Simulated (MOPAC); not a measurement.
# C8H18 (2,2,4-trimethylpentane) at PM6-DH2X

Aim: the adiabatic ionisation energy of C8H18 (2,2,4-trimethylpentane) at PM6-DH2X, from 2 runs. 

The calculation is run with MOPAC 23.2.5.

14 further runs of the same task are left out: 2 that didn't finish, 12 set aside as unsound or not needed.

**The experiment to reproduce.**

From Active Thermochemical Tables, for the gas at 298.15 K: heat of formation -53.5 kcal/mol.

How close the calculation comes is told below.

**1. The structure to begin with**

C8H18 has 26 atoms, charge 0, and is taken as a singlet. SMILES: `CC(C)CC(C)(C)C`. All atoms were displaced at random from a relaxed shape. The run starts from this shape.

Some bond lengths: C1–C2 1.526 Å, C2–C3 1.524 Å, C2–C4 1.534 Å, C4–C5 1.545 Å, C5–C6 1.514 Å, C5–C7 1.525 Å, C5–C8 1.513 Å, C1–H9 1.091 Å, C1–H10 1.090 Å, C1–H11 1.087 Å, C2–H12 1.093 Å, C3–H13 1.095 Å, C3–H14 1.103 Å, C3–H15 1.077 Å, C4–H16 1.089 Å, C4–H17 1.117 Å. Some angles: C1–C2–C3 109.7°, C1–C2–C4 115.3°, C3–C2–C4 108.7°, C2–C4–C5 119.7°, C4–C5–C6 112.4°, C4–C5–C7 107.4°, C4–C5–C8 111.5°, C6–C5–C7 107.8°, C6–C5–C8 108.9°, C7–C5–C8 108.7°.

**2. A structure relaxation at PM6-DH2X**

input.mop

```
PM6-DH2X GRADIENTS GNORM=0.02 PRECISE DISP CYCLES=300 AUX(PRECISION=9) THREADS=1
C8H18, PM6-DH2X

C     -0.256308    -1.208903    -1.859698
C      0.300423    -1.396490    -0.451451
C      0.055915    -2.827687     0.010341
C     -0.257230    -0.435567     0.606371
C      0.007029     1.081290     0.477945
C     -0.939201     1.750287    -0.496488
C     -0.223597     1.701572     1.851990
C      1.431200     1.363164     0.050307
H      0.057397    -0.267081    -2.313362
H     -1.346044    -1.199874    -1.827037
H      0.053759    -2.020733    -2.512202
H      1.387108    -1.280395    -0.470847
H      0.464255    -3.018643     1.008337
H     -1.026411    -3.024900     0.082361
H      0.440755    -3.544049    -0.695199
H     -1.330910    -0.595697     0.691452
H      0.198616    -0.763285     1.572112
H     -2.016469     1.562657    -0.182080
H     -0.802420     2.828670    -0.494682
H     -0.819381     1.397342    -1.519819
H     -1.225433     1.474962     2.209288
H     -0.103633     2.781368     1.806966
H      0.482432     1.298293     2.594216
H      1.645487     2.444737     0.073651
H      2.144560     0.874090     0.713416
H      1.653407     0.980587    -0.971148
```

Command:

```sh
$ mopac input.mop
```

input.out:

```text
MOPAC v23.2.5
PM6-DH2X CALCULATION RESULTS

 *  PM6-DH2X   - CORRECT DISPERSION, HALOGEN AND HYDROGEN BOND TERMS USING PM6-DH2X
 *  PRECISE    - TIGHTER CRITERIA TO BE USED
 *  THREADS=1  - MULTI-THREADING NOT USED
 *  CYCLES=    - DO A MAXIMUM OF 300 STEPS
 *  GNORM      - EXIT WHEN GRADIENT NORM DROPS BELOW 0.020
 *  AUX        - OUTPUT AUXILIARY INFORMATION
 *  GRADIENTS  - ALL GRADIENTS TO BE PRINTED
 *  DISP       - PRINT DISPERSION AND HYDROGEN BOND ENERGIES
PM6-DH2X GRADIENTS GNORM=0.02 PRECISE DISP CYCLES=300 AUX(PRECISION=9) THREADS=1
 C8H18, PM6-DH2X

   ATOM   CHEMICAL          X               Y               Z
  NUMBER   SYMBOL      (ANGSTROMS)     (ANGSTROMS)     (ANGSTROMS)

     1       C         -0.25630800  *  -1.20890300  *  -1.85969800  *
     2       C          0.30042300  *  -1.39649000  *  -0.45145100  *
     3       C          0.05591500  *  -2.82768700  *   0.01034100  *
     4       C         -0.25723000  *  -0.43556700  *   0.60637100  *
     5       C          0.00702900  *   1.08129000  *   0.47794500  *
     6       C         -0.93920100  *   1.75028700  *  -0.49648800  *
     7       C         -0.22359700  *   1.70157200  *   1.85199000  *
     8       C          1.43120000  *   1.36316400  *   0.05030700  *
     9       H          0.05739700  *  -0.26708100  *  -2.31336200  *
    10       H         -1.34604400  *  -1.19987400  *  -1.82703700  *
[... 12 lines of this table left out ...]
    23       H          0.48243200  *   1.29829300  *   2.59421600  *
    24       H          1.64548700  *   2.44473700  *   0.07365100  *
    25       H          2.14456000  *   0.87409000  *   0.71341600  *
    26       H          1.65340700  *   0.98058700  *  -0.97114800  *

          CARTESIAN COORDINATES

    NO.       ATOM           X           Y           Z

     1         C         -0.2563     -1.2089     -1.8597
     2         C          0.3004     -1.3965     -0.4515
     3         C          0.0559     -2.8277      0.0103
     4         C         -0.2572     -0.4356      0.6064
     5         C          0.0070      1.0813      0.4779
     6         C         -0.9392      1.7503     -0.4965
     7         C         -0.2236      1.7016      1.8520
     8         C          1.4312      1.3632      0.0503
     9         H          0.0574     -0.2671     -2.3134
    10         H         -1.3460     -1.1999     -1.8270
[... 12 lines of this table left out ...]
    23         H          0.4824      1.2983      2.5942
    24         H          1.6455      2.4447      0.0737
    25         H          2.1446      0.8741      0.7134
    26         H          1.6534      0.9806     -0.9711

           Empirical Formula: C8 H18  =    26 atoms

      MOLECULAR POINT GROUP   :   C1

      RHF CALCULATION, NO. OF DOUBLY OCCUPIED LEVELS = 25

          Geometry optimization using EF

          DIAGONAL MATRIX USED AS START HESSIAN

 CYCLE:     1 TIME:   0.012 TIME LEFT:  2.00D  GRAD.:    69.438 HEAT: -46.03235
 CYCLE:     2 TIME:   0.020 TIME LEFT:  2.00D  GRAD.:    49.745 HEAT: -47.56862
 CYCLE:     3 TIME:   0.008 TIME LEFT:  2.00D  GRAD.:    57.753 HEAT: -47.79283
 CYCLE:     4 TIME:   0.008 TIME LEFT:  2.00D  GRAD.:    45.217 HEAT: -48.30513
 CYCLE:     5 TIME:   0.016 TIME LEFT:  2.00D  GRAD.:    23.797 HEAT: -48.92228
 CYCLE:     6 TIME:   0.020 TIME LEFT:  2.00D  GRAD.:    14.992 HEAT: -49.09893
 CYCLE:     7 TIME:   0.016 TIME LEFT:  2.00D  GRAD.:     9.329 HEAT: -49.18378
 CYCLE:     8 TIME:   0.008 TIME LEFT:  2.00D  GRAD.:    12.890 HEAT: -49.19946
 CYCLE:     9 TIME:   0.008 TIME LEFT:  2.00D  GRAD.:    12.854 HEAT: -49.24405
 CYCLE:    10 TIME:   0.016 TIME LEFT:  2.00D  GRAD.:     8.613 HEAT: -49.29794
[... 158 lines of further cycles ...]
 CYCLE:   169 TIME:   0.008 TIME LEFT:  2.00D  GRAD.:     0.259 HEAT: -50.61333
 CYCLE:   170 TIME:   0.012 TIME LEFT:  2.00D  GRAD.:     0.182 HEAT: -50.61340
 CYCLE:   171 TIME:   0.008 TIME LEFT:  2.00D  GRAD.:     0.136 HEAT: -50.61352
 CYCLE:   172 TIME:   0.008 TIME LEFT:  2.00D  GRAD.:     0.149 HEAT: -50.61358
 CYCLE:   173 TIME:   0.008 TIME LEFT:  2.00D  GRAD.:     0.113 HEAT: -50.61362
 CYCLE:   174 TIME:   0.012 TIME LEFT:  2.00D  GRAD.:     0.074 HEAT: -50.61365
 CYCLE:   175 TIME:   0.008 TIME LEFT:  2.00D  GRAD.:     0.049 HEAT: -50.61367
 CYCLE:   176 TIME:   0.008 TIME LEFT:  2.00D  GRAD.:     0.043 HEAT: -50.61367
 CYCLE:   177 TIME:   0.008 TIME LEFT:  2.00D  GRAD.:     0.031 HEAT: -50.61368
 CYCLE:   178 TIME:   0.008 TIME LEFT:  2.00D  GRAD.:     0.016 HEAT: -50.61368

     GRADIENT =  0.01578 IS LESS THAN CUTOFF =  0.02000

 -------------------------------------------------------------------------------
 PM6-DH2X GRADIENTS GNORM=0.02 PRECISE DISP CYCLES=300 AUX(PRECISION=9) THREADS=1
 C8H18, PM6-DH2X

     GEOMETRY OPTIMISED USING EIGENVECTOR FOLLOWING (EF).
     SCF FIELD WAS ACHIEVED

                              PM6-DH2X CALCULATION

          FINAL HEAT OF FORMATION =        -50.61368 KCAL/MOL =    -211.76764 KJ/MOL

          TOTAL ENERGY            =     -28274.50857 KCAL/MOL = ELECTRONIC ENERGY + CORE-CORE REPULSION
          ENERGY OF ATOMS         =      28226.34660 KCAL/MOL
                              SUM =        -48.16197 KCAL/MOL
          DISPERSION ENERGY       =         -2.45171 KCAL/MOL
                              SUM =        -50.61368 KCAL/MOL = FINAL HEAT OF FORMATION

          TOTAL ENERGY            =      -1226.09874 EV
          ELECTRONIC ENERGY       =      -7143.29642 EV
          CORE-CORE REPULSION     =       5917.19769 EV
          COSMO AREA              =        179.23 SQUARE ANGSTROMS
          COSMO VOLUME            =        191.03 CUBIC ANGSTROMS

          GRADIENT NORM           =          0.01578          =       0.00309 PER ATOM
          IONIZATION POTENTIAL    =         10.792518 EV
          HOMO LUMO ENERGIES (EV) =        -10.793  4.201
          NO. OF FILLED LEVELS    =         25
          MOLECULAR WEIGHT        =        114.2302         POINT GROUP:  C1

          MOLECULAR DIMENSIONS (Angstroms)

            Atom       Atom       Distance
            H    22    H    15     6.77104
            H    25    H     9     4.66983
            H    14    H    20     3.45068

          SCF CALCULATIONS        =        191

          WALL-CLOCK TIME         =      1.684 SECONDS
          COMPUTATION TIME        =      1.681 SECONDS

       FINAL  POINT  AND  DERIVATIVES

   PARAMETER     ATOM    TYPE            VALUE        GRADIENT
      1          1  C    CARTESIAN X    -1.058287      0.001264  KCAL/ANGSTROM
      2          1  C    CARTESIAN Y    -1.473909     -0.002121  KCAL/ANGSTROM
      3          1  C    CARTESIAN Z    -1.658691      0.002358  KCAL/ANGSTROM
      4          2  C    CARTESIAN X     0.079677     -0.001753  KCAL/ANGSTROM
      5          2  C    CARTESIAN Y    -1.255482      0.003219  KCAL/ANGSTROM
      6          2  C    CARTESIAN Z    -0.651371     -0.003315  KCAL/ANGSTROM
      7          3  C    CARTESIAN X     0.631338      0.001743  KCAL/ANGSTROM
      8          3  C    CARTESIAN Y    -2.608755     -0.000670  KCAL/ANGSTROM
      9          3  C    CARTESIAN Z    -0.177738     -0.001292  KCAL/ANGSTROM
     10          4  C    CARTESIAN X    -0.387818     -0.001925  KCAL/ANGSTROM
     11          4  C    CARTESIAN Y    -0.404835      0.000614  KCAL/ANGSTROM
     12          4  C    CARTESIAN Z     0.550128      0.000177  KCAL/ANGSTROM
     13          5  C    CARTESIAN X     0.082046      0.000376  KCAL/ANGSTROM
     14          5  C    CARTESIAN Y     1.073946     -0.000857  KCAL/ANGSTROM
     15          5  C    CARTESIAN Z     0.522041      0.000247  KCAL/ANGSTROM
     16          6  C    CARTESIAN X    -0.459461     -0.001411  KCAL/ANGSTROM
     17          6  C    CARTESIAN Y     1.798991      0.000140  KCAL/ANGSTROM
     18          6  C    CARTESIAN Z    -0.723923     -0.001154  KCAL/ANGSTROM
     19          7  C    CARTESIAN X    -0.462603      0.001369  KCAL/ANGSTROM
     20          7  C    CARTESIAN Y     1.776965      0.001570  KCAL/ANGSTROM
     21          7  C    CARTESIAN Z     1.784894      0.001263  KCAL/ANGSTROM
     22          8  C    CARTESIAN X     1.621289      0.000237  KCAL/ANGSTROM
     23          8  C    CARTESIAN Y     1.144761     -0.001945  KCAL/ANGSTROM
     24          8  C    CARTESIAN Z     0.533765      0.001577  KCAL/ANGSTROM
     25          9  H    CARTESIAN X    -1.473857      0.001307  KCAL/ANGSTROM
     26          9  H    CARTESIAN Y    -0.520904      0.004028  KCAL/ANGSTROM
     27          9  H    CARTESIAN Z    -2.002516     -0.001257  KCAL/ANGSTROM
     28         10  H    CARTESIAN X    -1.879838     -0.001616  KCAL/ANGSTROM
     29         10  H    CARTESIAN Y    -2.050976     -0.002436  KCAL/ANGSTROM
     30         10  H    CARTESIAN Z    -1.221634      0.001948  KCAL/ANGSTROM
     31         11  H    CARTESIAN X    -0.708840     -0.000369  KCAL/ANGSTROM
     32         11  H    CARTESIAN Y    -2.019707     -0.000888  KCAL/ANGSTROM
     33         11  H    CARTESIAN Z    -2.540755      0.001658  KCAL/ANGSTROM
     34         12  H    CARTESIAN X     0.909374      0.001768  KCAL/ANGSTROM
     35         12  H    CARTESIAN Y    -0.715609     -0.000638  KCAL/ANGSTROM
     36         12  H    CARTESIAN Z    -1.176683     -0.002027  KCAL/ANGSTROM
     37         13  H    CARTESIAN X     1.484299      0.004111  KCAL/ANGSTROM
     38         13  H    CARTESIAN Y    -2.476248     -0.001225  KCAL/ANGSTROM
     39         13  H    CARTESIAN Z     0.495801      0.003215  KCAL/ANGSTROM
     40         14  H    CARTESIAN X    -0.126707     -0.001166  KCAL/ANGSTROM
     41         14  H    CARTESIAN Y    -3.190038     -0.000647  KCAL/ANGSTROM
     42         14  H    CARTESIAN Z     0.357411     -0.000446  KCAL/ANGSTROM
     43         15  H    CARTESIAN X     0.971064     -0.001717  KCAL/ANGSTROM
     44         15  H    CARTESIAN Y    -3.216461      0.001986  KCAL/ANGSTROM
     45         15  H    CARTESIAN Z    -1.022677      0.000089  KCAL/ANGSTROM
     46         16  H    CARTESIAN X    -1.490744     -0.001118  KCAL/ANGSTROM
     47         16  H    CARTESIAN Y    -0.431854      0.002203  KCAL/ANGSTROM
     48         16  H    CARTESIAN Z     0.622273     -0.000766  KCAL/ANGSTROM
     49         17  H    CARTESIAN X    -0.032355      0.001628  KCAL/ANGSTROM
     50         17  H    CARTESIAN Y    -0.863580     -0.002434  KCAL/ANGSTROM
     51         17  H    CARTESIAN Z     1.492515     -0.001243  KCAL/ANGSTROM
     52         18  H    CARTESIAN X    -1.551354     -0.001955  KCAL/ANGSTROM
     53         18  H    CARTESIAN Y     1.746753     -0.001391  KCAL/ANGSTROM
     54         18  H    CARTESIAN Z    -0.772530     -0.001968  KCAL/ANGSTROM
     55         19  H    CARTESIAN X    -0.180066      0.000329  KCAL/ANGSTROM
     56         19  H    CARTESIAN Y     2.856925      0.000147  KCAL/ANGSTROM
     57         19  H    CARTESIAN Z    -0.722875      0.002012  KCAL/ANGSTROM
     58         20  H    CARTESIAN X    -0.067514      0.000115  KCAL/ANGSTROM
     59         20  H    CARTESIAN Y     1.359396      0.000115  KCAL/ANGSTROM
     60         20  H    CARTESIAN Z    -1.646668     -0.001530  KCAL/ANGSTROM
     61         21  H    CARTESIAN X    -1.556143      0.005814  KCAL/ANGSTROM
     62         21  H    CARTESIAN Y     1.761499      0.000398  KCAL/ANGSTROM
     63         21  H    CARTESIAN Z     1.813150      0.000493  KCAL/ANGSTROM
     64         22  H    CARTESIAN X    -0.150461     -0.002150  KCAL/ANGSTROM
     65         22  H    CARTESIAN Y     2.825274      0.001299  KCAL/ANGSTROM
     66         22  H    CARTESIAN Z     1.821023      0.001054  KCAL/ANGSTROM
     67         23  H    CARTESIAN X    -0.101315     -0.004352  KCAL/ANGSTROM
     68         23  H    CARTESIAN Y     1.298387     -0.000404  KCAL/ANGSTROM
     69         23  H    CARTESIAN Z     2.699877     -0.000887  KCAL/ANGSTROM
     70         24  H    CARTESIAN X     1.975011     -0.000745  KCAL/ANGSTROM
     71         24  H    CARTESIAN Y     2.179616     -0.001187  KCAL/ANGSTROM
     72         24  H    CARTESIAN Z     0.520288      0.001406  KCAL/ANGSTROM
     73         25  H    CARTESIAN X     2.037122     -0.000193  KCAL/ANGSTROM
     74         25  H    CARTESIAN Y     0.664387      0.000781  KCAL/ANGSTROM
     75         25  H    CARTESIAN Z     1.424427      0.000855  KCAL/ANGSTROM
     76         26  H    CARTESIAN X     2.048121      0.000408  KCAL/ANGSTROM
     77         26  H    CARTESIAN Y     0.638284      0.000347  KCAL/ANGSTROM
     78         26  H    CARTESIAN Z    -0.339746     -0.002465  KCAL/ANGSTROM

   ATOM   CHEMICAL          X               Y               Z
  NUMBER   SYMBOL      (ANGSTROMS)     (ANGSTROMS)     (ANGSTROMS)

     1       C         -1.05828704  *  -1.47390910  *  -1.65869147  *
     2       C          0.07967691  *  -1.25548179  *  -0.65137107  *
     3       C          0.63133850  *  -2.60875509  *  -0.17773825  *
     4       C         -0.38781846  *  -0.40483483  *   0.55012816  *
     5       C          0.08204591  *   1.07394589  *   0.52204111  *
     6       C         -0.45946074  *   1.79899124  *  -0.72392306  *
     7       C         -0.46260297  *   1.77696516  *   1.78489384  *
     8       C          1.62128853  *   1.14476116  *   0.53376457  *
     9       H         -1.47385675  *  -0.52090369  *  -2.00251598  *
    10       H         -1.87983757  *  -2.05097599  *  -1.22163428  *
[... 12 lines of this table left out ...]
    23       H         -0.10131538  *   1.29838663  *   2.69987691  *
    24       H          1.97501096  *   2.17961606  *   0.52028774  *
    25       H          2.03712230  *   0.66438690  *   1.42442689  *
    26       H          2.04812061  *   0.63828406  *  -0.33974555  *

                             CARTESIAN COORDINATES

   1    C       -1.058287040    -1.473909104    -1.658691471
   2    C        0.079676912    -1.255481793    -0.651371069
   3    C        0.631338499    -2.608755088    -0.177738251
   4    C       -0.387818456    -0.404834833     0.550128164
   5    C        0.082045908     1.073945890     0.522041113
   6    C       -0.459460742     1.798991240    -0.723923059
   7    C       -0.462602967     1.776965164     1.784893841
   8    C        1.621288531     1.144761160     0.533764566
   9    H       -1.473856751    -0.520903688    -2.002515983
  10    H       -1.879837573    -2.050975988    -1.221634281
[... 12 lines of this table left out ...]
  23    H       -0.101315383     1.298386633     2.699876907
  24    H        1.975010963     2.179616057     0.520287744
  25    H        2.037122299     0.664386898     1.424426889
  26    H        2.048120607     0.638284064    -0.339745554

           Empirical Formula: C8 H18  =    26 atoms

      MOLECULAR POINT GROUP   :   C1

                  EIGENVALUES
 -29.42575 -27.57553 -24.33691 -24.06087 -23.62747 -23.32667 -19.49559 -18.21999
 -15.87264 -15.21692 -14.94821 -14.34165 -14.12492 -13.98554 -13.13493 -13.09243
 -12.97725 -12.54038 -12.34283 -12.09693 -11.65590 -11.58830 -11.10552 -10.82580
 -10.79252   4.20114   4.28669   4.42993   4.51482   4.78986   4.89719   5.15092
   5.90199   6.07821   6.09540   6.10609   6.12592   6.15069   6.16733   6.17038
   6.18460   6.21307   6.27665   6.54614   6.83074   7.05087   7.09634   7.12776
   7.23776   7.26444

              NET ATOMIC CHARGES AND DIPOLE CONTRIBUTIONS

  ATOM NO.   TYPE          CHARGE      No. of ELECS.   s-Pop       p-Pop
    1          C          -0.505888        4.5059     1.09020     3.41569
    2          C           0.048176        3.9518     1.07639     2.87544
    3          C          -0.507862        4.5079     1.09053     3.41734
    4          C          -0.383011        4.3830     1.10750     3.27552
    5          C           0.282156        3.7178     1.06982     2.64803
    6          C          -0.531604        4.5316     1.09393     3.43767
    7          C          -0.538580        4.5386     1.09555     3.44303
    8          C          -0.532932        4.5329     1.09444     3.43849
    9          H           0.150793        0.8492     0.84921
   10          H           0.149924        0.8501     0.85008
[... 12 lines of this table left out ...]
   23          H           0.151971        0.8480     0.84803
   24          H           0.151812        0.8482     0.84819
   25          H           0.152373        0.8476     0.84763
   26          H           0.154490        0.8455     0.84551
 DIPOLE           X         Y         Z       TOTAL
 POINT-CHG.     0.066     0.055    -0.019     0.088
 HYBRID        -0.105    -0.062     0.062     0.136
 SUM           -0.038    -0.007     0.043     0.058

          ATOMIC ORBITAL ELECTRON POPULATIONS

     Atom    s        px        py        pz
    1  C   1.09020   1.12047   1.16995   1.12527
    2  C   1.07639   0.98747   0.94020   0.94777
    3  C   1.09053   1.15774   1.09607   1.16353
    4  C   1.10750   1.14313   1.04352   1.08887
    5  C   1.06982   0.88032   0.89026   0.87745
    6  C   1.09393   1.16460   1.15403   1.11904
    7  C   1.09555   1.16532   1.16078   1.11693
    8  C   1.09444   1.08615   1.17484   1.17750
    9  H   0.84921
   10  H   0.85008
   11  H   0.85357
   12  H   0.88936
   13  H   0.85171
   14  H   0.84934
   15  H   0.85188
   16  H   0.85500
   17  H   0.85551
   18  H   0.84787
   19  H   0.84893
   20  H   0.84484
   21  H   0.84773
   22  H   0.84608
   23  H   0.84803
   24  H   0.84819
   25  H   0.84763
   26  H   0.84551

 *                    *
 * JOB ENDED NORMALLY *
 *                    *

 TOTAL JOB TIME:             1.69 SECONDS

 == MOPAC DONE ==
```

Wall time 2 s (1 thread of Arm Neoverse N1, shared host).

Steps, from the record of the run:

| step | energy from the first frame kept (eV) | largest force (eV/Å) |
| --- | --- | --- |
| 0 | 0.0000 | 1.6235 |
| 8 | -0.1393 | 0.2871 |
| 16 | -0.1524 | 0.1297 |
| 24 | -0.1591 | 0.0641 |
| 32 | -0.1641 | 0.0569 |
| 40 | -0.1708 | 0.0343 |
| 48 | -0.1741 | 0.0182 |
| 56 | -0.1764 | 0.0393 |
| 64 | -0.1814 | 0.0246 |
| 72 | -0.1833 | 0.0467 |
| 80 | -0.1904 | 0.0570 |
| 88 | -0.1935 | 0.0179 |
| 96 | -0.1941 | 0.0127 |
| 104 | -0.1945 | 0.0084 |
| 112 | -0.1946 | 0.0070 |
| 120 | -0.1947 | 0.0040 |
| 128 | -0.1953 | 0.0422 |
| 136 | -0.1977 | 0.0344 |
| 144 | -0.1983 | 0.0051 |
| 152 | -0.1986 | 0.0097 |
| 160 | -0.1986 | 0.0022 |
| 168 | -0.1987 | 0.0042 |
| 176 | -0.1987 | 0.0005 |
| 177 | -0.1987 | 0.0003 |

After the run. Some bond lengths: C1–C2 1.535 Å, C2–C3 1.536 Å, C2–C4 1.545 Å, C4–C5 1.552 Å, C5–C6 1.540 Å, C5–C7 1.545 Å, C5–C8 1.541 Å, C1–H9 1.095 Å, C1–H10 1.095 Å, C1–H11 1.095 Å, C2–H12 1.121 Å, C3–H13 1.095 Å, C3–H14 1.095 Å, C3–H15 1.095 Å, C4–H16 1.106 Å, C4–H17 1.107 Å. Some angles: C1–C2–C3 110.1°, C1–C2–C4 111.4°, C3–C2–C4 110.7°, C2–C4–C5 114.8°, C4–C5–C6 110.9°, C4–C5–C7 108.2°, C4–C5–C8 110.2°, C6–C5–C7 108.9°, C6–C5–C8 109.6°, C7–C5–C8 109.0°.

(Part 1 of 2 ends here.)
